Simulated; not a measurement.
## EuMg2Fe under changes of volume

One of the cells (26.077 Å³/atom); the others are scaled copies at fixed shape and fractional positions:

```
Eu Fe Mg
1.0
     4.84177    0.00000    0.00000
    -2.42088    4.19309    0.00000
     0.00000    0.00000    5.13784
Eu Fe Mg
1 1 2
Direct
  0.00000 0.00000 0.50000
  0.00000 0.00000 0.00000
  0.33333 0.66667 0.02156
  0.66667 0.33333 0.97844
```

The cell comes from a database or a generator and needn't be the stable form of this composition.

| Quantity | Value |
| --- | --- |
| Program | unnamed code |
| Functional | PBE |
| Potentials or basis | built-in PAW |
| Cutoff | 420 eV (not typed: the program's choice for these potentials) |
| k mesh | 6 × 6 × 5 |
| Occupations | fermi-dirac, width 0.05 eV |
| Spin | collinear spin, ferromagnetic start |
| Starting moments | [7.0, 3.0, 0.0, 0.0] μB |

```csv
volume (Å³/atom),energy over the lowest point (meV/atom),pressure (GPa),moment (μB per cell),largest force (eV/Å)
24.512,8.20,2.0,5.47,0.037
25.034,?,?,?,?
25.556,0.40,0.5,5.30,0.044
26.077,0.00,-0.2,5.24,0.047
26.599,1.74,-0.8,5.19,0.051
27.120,5.40,-1.4,5.14,0.053
27.642,10.82,-1.9,5.10,0.056
```

Q: What does the run at 25.034 Å³/atom give?

A: Energy over the lowest point 3.10 meV/atom; pressure 1.2 GPa; moment 5.37 μB per cell; largest force 0.041 eV/Å.

Worked out: A Birch-Murnaghan fit of order 3 (a polynomial in V^(-2/3)) to the other rows has its minimum at 25.90 Å³/atom with B0 = V·E''(V) = 33 GPa and B' = 3.2 at fixed shape and positions, which overstates the stiffness. It gives 3.05 meV/atom at 25.034 Å³/atom, against the run's 3.10, and -dE/dV = 1.2 GPa, against 1.2. A parabola through the other rows of the moment, of slope -0.155 μB per Å³/atom there, gives 5.38 μB, against the run's 5.37.

Energies are extrapolated to zero smearing.

Caveats: without U or exact exchange the f levels are misplaced, which can close gaps and shift moments and volumes; the starting moments weren't kept.

Time and hardware: 7 timed runs behind this (PBE single point; inputs of 4 atoms) took 7.9 to 41 s of wall time each (median 32 s), on 2 threads of AMD EPYC 9R45 (Zen 5). Launch command: `dft run input.yaml --threads 2 --pin off --max-ram 5120MiB --backend cpu --events-out ev --progress --plain --runs-dir out`. The hosts were shared, and the program was a development build.
